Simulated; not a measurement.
# InGaAs2: a two-dimensional strain map, part 2 of 3

This session takes InGaAs2 and sets out to strain the cell in the xy plane and along z independently.

DFT PBEsol, scalar-relativistic, plane waves, PAW. The steps go on from the part before.

### 8 p = 0.000, q = -0.030

input.yaml reads:

```yaml
crystal:
  lattice:
    - [4.2250012014, 0.0, 0.0]
    - [0.0, 4.2250012014, 0.0]
    - [0.0, 0.0, 5.78328356]
  atoms:
    - { symbol: In, position: [0.0, 0.0, 0.5] }
    - { symbol: Ga, position: [0.5, 0.5, 0.0] }
    - { symbol: As, position: [0.5, 0.0, 0.768475] }
    - { symbol: As, position: [0.0, 0.5, 0.231525] }
basis:
  ecutwfc: 420
kpoints:
  mp_grid: { grid: [12, 12, 8] }
hamiltonian:
  xc: pbesol
scf:
  occupations: { method: gaussian, width: 0.15 }
output:
  forces: true
  stress: true
  eigenvalues: true
```

Run with:

```console
> dft run input.yaml --threads 1 --pin off --max-ram 2560MiB --backend cpu --events-out ev --progress --plain --runs-dir out
```

Log, shortened:

```text
Warning: RAYON_NUM_THREADS=1 ignored (pool sized by the plan → 1); use --threads N
[...]
Pseudopotentials: kind: paw
Pseudopotential: In, paw, valence charge 13, recommended cutoff 420 eV (normal), In.paw
Pseudopotential: Ga, paw, valence charge 13, recommended cutoff 420 eV (normal), Ga.paw
Pseudopotential: As, paw, valence charge 15, recommended cutoff 420 eV (normal), As.paw
Functional definition: PBEsol
[...]
Crystal: 4 atoms, lattice volume = 103.235 Å³
[...]
--- Forces (eV/Å), atoms counted from 1 ---
  atom   1  In     0.00000000     0.00000000     0.00000000
  atom   2  Ga     0.00000000     0.00000000     0.00000000
  atom   3  As    -0.00000000     0.00000000     0.07667467
  atom   4  As    -0.00000000     0.00000000    -0.07667467
[...]
--- Stress (GPa, compression-positive) ---
       -1.616496       0.000000      -0.000000
        0.000000      -1.616496       0.000000
       -0.000000       0.000000       0.052789
  P = ⅓ Tr σ = -1.0601 GPa (-10.601 kbar)
--- Band table (eV; the first three rows and the last of 140) ---
[...]
```

It took 42 s on 1 thread of Arm Neoverse V2, shared host; peak memory 0.6 GiB.

### 9 Point p = 0.000, q = 0.030

input.yaml, as its differences from that of step 8:

```diff
@@ -4,3 +4,3 @@
     - [0.0, 4.2250012014, 0.0]
-    - [0.0, 0.0, 5.78328356]
+    - [0.0, 0.0, 6.14101244]
   atoms:
@@ -22 +22,5 @@
   eigenvalues: true
+  write_density: true
+  write_potential: true
+  elf: true
+  volumetric_format: npy
```

Run with:

```console
> dft run input.yaml --threads 1 --pin off --max-ram 2560MiB --backend cpu --events-out ev --progress --plain --runs-dir out
```

Log:

```text
Warning: RAYON_NUM_THREADS=1 ignored (pool sized by the plan → 1); use --threads N
[... 8 set-up lines as earlier in the session ...]
Crystal: 4 atoms, lattice volume = 109.621 Å³
Basis set: ecut = 420 eV, 2137 PW (Γ), exchange–correlation on 60×60×90 points (8 copies of the dense FFT grid, shifted against one another)
Bands: 34, of which v1, the nominal top of the filled ones, is band 28 counted from 1 (27 counted from 0)
[... 1 set-up line as earlier in the session ...]
Space group: P-4m2 (ITA 115), of the structure as read, at distance tolerance 4.8e-5 Å
k-points: 140 of 1152 (time reversal used)
[... 13 set-up lines as earlier in the session ...]
SCF iter   1: F=—  HF=-18895.504630 eV  |F-HF|=—  |Δ(HF+E_count)|=         —  Δρ=3.77e-3  dr2=2.85e-2  ethr=1.77e-3  ⟨swp⟩=5.8  Hψ=18467  notcnv=0
preconditioner: auto → Resta (q_TF=auto, 2.439 Å⁻¹)  ε∞=3.4  [insulator: Δε(μ)=0.327 eV  Ē_g=13.864 eV  σ=0.150 eV  W_gap=0.82  n_scr=28 (ndim 8)  ℏωp=21.3 eV  f_vac=0.119  D(μ)=0.03/eV (n_scr^D=0)  ε∞_Penn≈3.4]
SCF iter   2: F=—  HF=-18895.494530 eV  |F-HF|=—  |Δ(HF+E_count)|=   1.01e-2  Δρ=1.88e-3  dr2=5.95e-3  ethr=5.08e-5  ⟨swp⟩=2.1  Hψ=7983  notcnv=0
SCF iter   3: F=—  HF=-18895.493467 eV  |F-HF|=—  |Δ(HF+E_count)|=   1.06e-3  Δρ=5.93e-4  dr2=6.14e-4  ethr=1.06e-5  ⟨swp⟩=2.0  Hψ=6344  notcnv=0  defer=1
SCF iter   4: F=—  HF=-18895.493479 eV  |F-HF|=—  |Δ(HF+E_count)|=   1.24e-5  Δρ=2.79e-4  dr2=1.36e-4  ethr=1.10e-6  ⟨swp⟩=2.4  Hψ=7958  notcnv=0  defer=1
SCF iter   5: F=—  HF=-18895.493551 eV  |F-HF|=—  |Δ(HF+E_count)|=   7.18e-5  Δρ=1.47e-4  dr2=2.59e-5  ethr=2.42e-7  ⟨swp⟩=2.0  Hψ=7035  notcnv=0  defer=1
SCF iter   6: F=—  HF=-18895.493563 eV  |F-HF|=—  |Δ(HF+E_count)|=   1.16e-5  Δρ=4.16e-5  dr2=1.86e-6  ethr=4.62e-8  ⟨swp⟩=2.0  Hψ=7045  notcnv=0  defer=1
SCF iter   7: F=—  HF=-18895.493566 eV  |F-HF|=—  |Δ(HF+E_count)|=   3.21e-6  Δρ=1.68e-5  dr2=2.16e-7  ethr=3.33e-9  ⟨swp⟩=2.0  Hψ=8445  notcnv=0  defer=1
SCF iter   8: F=-18895.493566 eV  HF=-18895.493566 eV  |F-HF|=3.14e-8  |Δ(HF+E_count)|=  4.84e-10  Δρ=3.87e-6  dr2=1.64e-8  ethr=1.79e-10  ⟨swp⟩=12.5  Hψ=36867  notcnv=0
SCF 1 converged in 8 iterations: F = -18895.493566 eV  dr2 = 1.64e-8
SCF converged after 8 iterations
Free energy (F): -18895.493566 eV
Harris-Foulkes:  -18895.493566 eV  (|F-HF|=3.14e-8)
Internal energy: -18895.493206 eV  (E = F + TS)
E sigma→0 (E₀):  -18895.493386 eV
Entropy (-TS):   -0.000360 eV (-0.090 meV/atom)
Fermi energy:    6.930114 eV
--- Per-component energies (eV) ---
  E_band       = -686.954770
  E_kinetic    = 561.819731
  E_local      = -7478.620977  (includes V_loc(G=0)·N_el)
  E_nonlocal   = -542.185395
  E_hartree    = 3669.459324
  E_xc         = -436.829255
  E_vxc        = -313.191652  (∫ρ·V_xc dr)
  E_paw        = -9620.525795  (= ΣΔE_a)
  E_vpaw       = -253.697420  (= ΣTr[D̂ρ^β])
  E_aug_tail   = -0.000051  (compensation charges beyond the density's cutoff)
  E_ewald      = -5051.642527
  E_core_change = 3.031738  (= ΣΔE_core)
  E_smearing   = -0.000360  (= −TS)
  E_closure    = -0.000000  (closes the sum)
  Σ components = -18895.493566   (vs F -18895.493566, Δ=0.00e0)
--- Forces (eV/Å), atoms counted from 1 ---
  atom   1  In     0.00000000     0.00000000     0.00000000
  atom   2  Ga     0.00000000     0.00000000     0.00000000
  atom   3  As    -0.00000000     0.00000000     0.00527268
  atom   4  As    -0.00000000     0.00000000    -0.00527268
  max |Σ_I F_I| component: 5.64e-17 eV/Å
--- Stress (GPa, compression-positive) ---
       -3.687539       0.000000      -0.000000
        0.000000      -3.687539       0.000000
       -0.000000       0.000000      -4.660768
  P = ⅓ Tr σ = -4.0119 GPa (-40.119 kbar)
--- Band table (eV; the first three rows and the last of 140) ---
  k-point 0: bands = ["-28.2716", "-28.2716", "-28.2690", "-28.2690", "-28.2619", "-28.2619", "-28.2569", "-28.2564", "-28.2564", "-28.2563", "-7.9707", "-7.9191", "-7.9191", "-7.8911", "-7.8692", "-7.5108", "-7.3938", "-7.3938", "-7.3389", "-7.3320", "-4.9928", "-3.1327", "0.6981", "4.5755", "4.5755", "6.1691", "6.5844", "6.8213", "6.8213", "8.4144", "8.6732", "10.5026", "10.5026", "10.5757"]
  k-point 1: bands = ["-28.2716", "-28.2716", "-28.2690", "-28.2690", "-28.2619", "-28.2619", "-28.2569", "-28.2565", "-28.2564", "-28.2563", "-7.9703", "-7.9190", "-7.9190", "-7.8910", "-7.8692", "-7.5127", "-7.3941", "-7.3941", "-7.3385", "-7.3321", "-4.9453", "-3.2467", "0.8756", "4.6267", "4.6267", "5.4247", "6.6789", "6.6789", "7.3102", "8.4037", "8.8059", "10.3910", "10.7123", "10.7123"]
  k-point 2: bands = ["-28.2716", "-28.2716", "-28.2690", "-28.2690", "-28.2619", "-28.2619", "-28.2568", "-28.2565", "-28.2564", "-28.2563", "-7.9694", "-7.9188", "-7.9188", "-7.8908", "-7.8692", "-7.5172", "-7.3946", "-7.3946", "-7.3376", "-7.3321", "-4.8064", "-3.5296", "1.3489", "4.5191", "4.7750", "4.7750", "6.3385", "6.3385", "8.1105", "8.4631", "9.0996", "10.0061", "11.2555", "11.2555"]
  k-point 139: bands = ["-28.2721", "-28.2715", "-28.2683", "-28.2683", "-28.2622", "-28.2618", "-28.2569", "-28.2569", "-28.2557", "-28.2557", "-7.9588", "-7.9588", "-7.8998", "-7.8814", "-7.8806", "-7.4791", "-7.4791", "-7.3662", "-7.3627", "-7.3126", "-3.0366", "-3.0366", "0.4424", "1.4796", "3.8298", "3.8943", "4.0063", "4.0063", "10.5415", "10.6078", "10.9912", "10.9912", "11.3952", "11.3952"]
```

Wall time 72 s (1 thread of Arm Neoverse V2, shared host); peak memory 0.61 GiB.

Density in a lattice plane of the grid's cell (edges 4.23 and 6.14 Å, at 0.000 of the third edge), which holds In and As.

Values in e/Å³, 12 rows by 8 columns:
```
 0.02  0.04  0.13  0.38  0.65  0.38  0.13  0.04
 0.04  0.08  0.30  2.34 11.51  2.34  0.30  0.08
 0.10  0.15  0.44  5.11 29.37  5.11  0.44  0.15
 0.49  0.35  0.41  1.04  3.15  1.04  0.41  0.35
 4.76  1.81  0.39  0.31  0.33  0.31  0.39  1.81
12.51  4.38  0.43  0.13  0.10  0.13  0.43  4.38
 4.76  1.81  0.25  0.06  0.04  0.06  0.25  1.81
 0.49  0.28  0.09  0.03  0.02  0.03  0.09  0.28
 0.10  0.08  0.04  0.02  0.01  0.02  0.04  0.08
 0.04  0.04  0.02  0.02  0.02  0.02  0.02  0.04
 0.02  0.02  0.02  0.04  0.04  0.04  0.02  0.02
 0.01  0.02  0.05  0.11  0.16  0.11  0.05  0.02
```
Columns run along the first of these edges and rows up along the second, over one cell in 8 and 12 even steps from the bottom left corner. Atoms in the plane (fractional): In at (0.00, 0.50), As at (0.50, 0.77).

ELF in the same plane.

Ten even steps from ' ' (0.00) to '@' (0.74):
```
      ::==**##%%%%%%##**==::    
    ..==**%%%%%%%%%%%%%%**==..  
  ..--**%%%%##**==**##%%%%**--..
..::++%%%%%%**--::--**%%%%%%++::
::--++%%@@%%++::--::++%%@@%%++--
::--==##@@@@##++--++##@@@@##==--
------==%%@@@@%%##%%@@@@%%==----
..::----++%%@@@@%%@@@@%%++----::
    ..----++##%%%%%%##++----..  
    ..------==========------..  
    ::------::::::::::------::  
..::------::....  ....::------::
--------::::..      ..::::------
::::--::::..          ..::::--::
::::::....              ....::::
......                      ....
                                
                ..              
          ..::::--::::..        
        ..--++******++--..      
```
Columns run along the first of these edges and rows up along the second, over one cell in 16 and 20 even steps from the bottom left corner. Atoms in the plane (fractional): In at (0.00, 0.50), As at (0.50, 0.77).

Both are smooth fields of the valence electrons: close to the nuclei they are not physical.

Maxima of ELF outside the ion cores: 0.77 on the As–Ga line, 1.1 Å from As; 0.75 on the As–In line, 1.1 Å from As.

### 10 p = 0.030, q = -0.030

input.yaml, as its differences from that of step 9:

```diff
@@ -2,5 +2,5 @@
   lattice:
-    - [4.2250012014, 0.0, 0.0]
-    - [0.0, 4.2250012014, 0.0]
-    - [0.0, 0.0, 6.14101244]
+    - [4.3517512374, 0.0, 0.0]
+    - [0.0, 4.3517512374, 0.0]
+    - [0.0, 0.0, 5.78328356]
   atoms:
```

Run with:

```console
> dft run input.yaml --threads 1 --pin off --max-ram 2560MiB --backend cpu --events-out ev --progress --plain --runs-dir out
```

Log, shortened:

```text
[...]
SCF converged after 8 iterations
Free energy (F): -18895.456983 eV
[...]
E sigma→0 (E₀):  -18895.456777 eV
Entropy (-TS):   -0.000413 eV (-0.103 meV/atom)
Fermi energy:    6.898181 eV
[...]
--- Forces (eV/Å), atoms counted from 1 ---
  atom   1  In     0.00000000     0.00000000     0.00000000
  atom   2  Ga     0.00000000     0.00000000     0.00000000
  atom   3  As    -0.00000000     0.00000000     0.02480378
  atom   4  As    -0.00000000     0.00000000    -0.02480378
[...]
--- Stress (GPa, compression-positive) ---
       -4.862147       0.000000      -0.000000
        0.000000      -4.862147       0.000000
       -0.000000       0.000000      -2.188921
  P = ⅓ Tr σ = -3.9711 GPa (-39.711 kbar)
--- Band table (eV; the first three rows and the last of 140) ---
[...]
```

It took 67 s on 1 thread of Arm Neoverse V2, shared host; peak memory 0.6 GiB.

Density in a lattice plane of the grid's cell (edges 4.35 and 5.78 Å, at 0.000 of the third edge), which holds In and As.

Ten even steps from ' ' (0.01 e/Å³) to '@' (30.11 e/Å³):
```
                                    
                                    
                ..::..              
              ::++%%++::            
              ::**@@**::            
              ..::--::..            
                                    
....                              ..
--::..                          ..::
==--..                          ..--
--::..                          ..::
....                              ..
                                    
                                    
                                    
                                    
                                    
                                    
                                    
                                    
```
Columns run along the first of these edges and rows up along the second, over one cell in 18 and 20 even steps from the bottom left corner. Atoms in the plane (fractional): In at (0.00, 0.50), As at (0.50, 0.77).

ELF in the same plane.

Values, 12 rows by 10 columns:
```
0.02 0.08 0.32 0.57 0.64 0.64 0.64 0.57 0.32 0.08
0.09 0.22 0.54 0.63 0.46 0.23 0.46 0.63 0.54 0.22
0.22 0.33 0.65 0.68 0.32 0.27 0.32 0.68 0.65 0.33
0.25 0.24 0.46 0.74 0.62 0.47 0.62 0.74 0.46 0.24
0.06 0.17 0.24 0.56 0.70 0.65 0.70 0.56 0.24 0.17
0.00 0.04 0.25 0.29 0.44 0.45 0.44 0.29 0.25 0.04
0.06 0.18 0.27 0.23 0.16 0.12 0.16 0.23 0.27 0.18
0.25 0.24 0.23 0.16 0.06 0.03 0.06 0.16 0.23 0.24
0.22 0.20 0.14 0.06 0.02 0.01 0.02 0.06 0.14 0.20
0.09 0.08 0.04 0.02 0.02 0.03 0.02 0.02 0.04 0.08
0.02 0.02 0.02 0.06 0.15 0.20 0.15 0.06 0.02 0.02
0.01 0.02 0.08 0.30 0.53 0.61 0.53 0.30 0.08 0.02
```
Columns run along the first of these edges and rows up along the second, over one cell in 10 and 12 even steps from the bottom left corner. Atoms in the plane (fractional): In at (0.00, 0.50), As at (0.50, 0.77).

Both are smooth fields of the valence electrons: close to the nuclei they are not physical.

Maxima of ELF outside the ion cores: 0.77 on the As–Ga line, 1.1 Å from As; 0.75 on the As–In line, 1.1 Å from As.

### 11 Point p = 0.030, q = 0.000

input.yaml, as its differences from that of step 10:

```diff
@@ -4,3 +4,3 @@
     - [0.0, 4.3517512374, 0.0]
-    - [0.0, 0.0, 5.78328356]
+    - [0.0, 0.0, 5.962148]
   atoms:
@@ -22,5 +22 @@
   eigenvalues: true
-  write_density: true
-  write_potential: true
-  elf: true
-  volumetric_format: npy
```

Run with:

```console
> dft run input.yaml --threads 1 --pin off --max-ram 2560MiB --backend cpu --events-out ev --progress --plain --runs-dir out
```

Log, shortened:

```text
[...]
SCF converged after 8 iterations
Free energy (F): -18895.390269 eV
[...]
E sigma→0 (E₀):  -18895.390049 eV
Entropy (-TS):   -0.000440 eV (-0.110 meV/atom)
Fermi energy:    6.517053 eV
[...]
--- Forces (eV/Å), atoms counted from 1 ---
  atom   1  In     0.00000000     0.00000000     0.00000000
  atom   2  Ga     0.00000000     0.00000000     0.00000000
  atom   3  As     0.00000000     0.00000000    -0.01065340
  atom   4  As    -0.00000000     0.00000000     0.01065340
[...]
--- Stress (GPa, compression-positive) ---
       -5.639265       0.000000      -0.000000
        0.000000      -5.639265       0.000000
       -0.000000       0.000000      -4.101823
  P = ⅓ Tr σ = -5.1268 GPa (-51.268 kbar)
--- Band table (eV; the first three rows and the last of 140) ---
[...]
```

Wall time 48 s (1 thread of Arm Neoverse V2, shared host); peak memory 0.63 GiB.

[end of part 2 of 3]
